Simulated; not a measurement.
What does this script print? It uses the Python package of the program (0.2.0).

`cdf2_hybrid.py`:
```python
'''Exact exchange and the gap of CdF2.'''

import dft as az
import numpy as np
from tabulate import tabulate


def count_gap(report):
    # lowest empty less highest filled band, counting bands; zero where they overlap
    return max(report.get('gap_by_band_count_ev') or 0.0, 0.0)

cell = (
    az.Lattice.from_parameters(3.809891, 3.809891, 3.809891, alpha=60.0, beta=60.0, gamma=60.0)
    .atom('Cd', (0.0, 0.0, 0.0))
    .atom('F', (0.25, 0.25, 0.25))
    .atom('F', (0.75, 0.75, 0.75))
)

job = (
    cell.calculation()
    .basis(550)
    .kpoints(4, 4, 4)  # the mesh must be finer for metals
    .occupations('fixed', width=0.1)  # whole-number filling, right only where there is a gap
    .band_table()  # levels at the mesh points
)
rows = []
for value in [0.15, 0.3]:
    summary = job.functional(exchange='pbe', correlation='pbe', exact_fraction=value, screening=0.11 / az.bohr).run().report
    width = summary['fermi_energy_ev'] - min(e for e in summary['eigenvalues_ev'][0] if e > summary['fermi_energy_ev'] - 10)
    rows.append((value, count_gap(summary), width, summary.get('hybrid', {}).get('n_outer', 0), summary['n_iterations']))
print(tabulate(rows, headers=['exact fraction', 'gap by band count eV', 'E_F less lowest level within 10 eV (first k)', 'exchange loops', 'iterations'], floatfmt='.4f', tablefmt='simple'))
```

```console
$ python cdf2_hybrid.py
DeckWarning: scf.occupations.width is set but nothing reads it: it is the width of a smearing, and this deck's scf.occupations.method fills the bands without one; leave width out of the next deck (a restart compares it), or set method to a smearing (fermi_dirac, gaussian, methfessel_paxton, cold)
  exact fraction    gap by band count eV    E_F less lowest level within 10 eV (first k)    exchange loops    iterations
----------------  ----------------------  ----------------------------------------------  ----------------  ------------
          0.1500                  4.3431                                          5.8962                 2            11
          0.3000                  5.6508                                          6.1544                 2            11
```
(Warnings from the package without file and line.)

Notes:
- The Fermi level of a run with fixed occupations marks the highest occupied state on its mesh, not mid-gap.
- Energy and stress may still move on a finer k-point mesh.
- The starting cell is as deposited in a crystallographic database; the results hold for this polymorph, which needn't be the stable one.
- Gaps and levels are Kohn-Sham values on a finite set of k-points, without spin-orbit coupling.
- Gaps are read on a coarse mesh, so the true band edges can lie between its points. Spin-orbit coupling is left out, which matters for heavy elements.
- Hardware and time: 11 s on 1 thread of Intel(R) Xeon(R) 6975P-C (Granite Rapids) (shared host), peak memory 0.91 GiB.
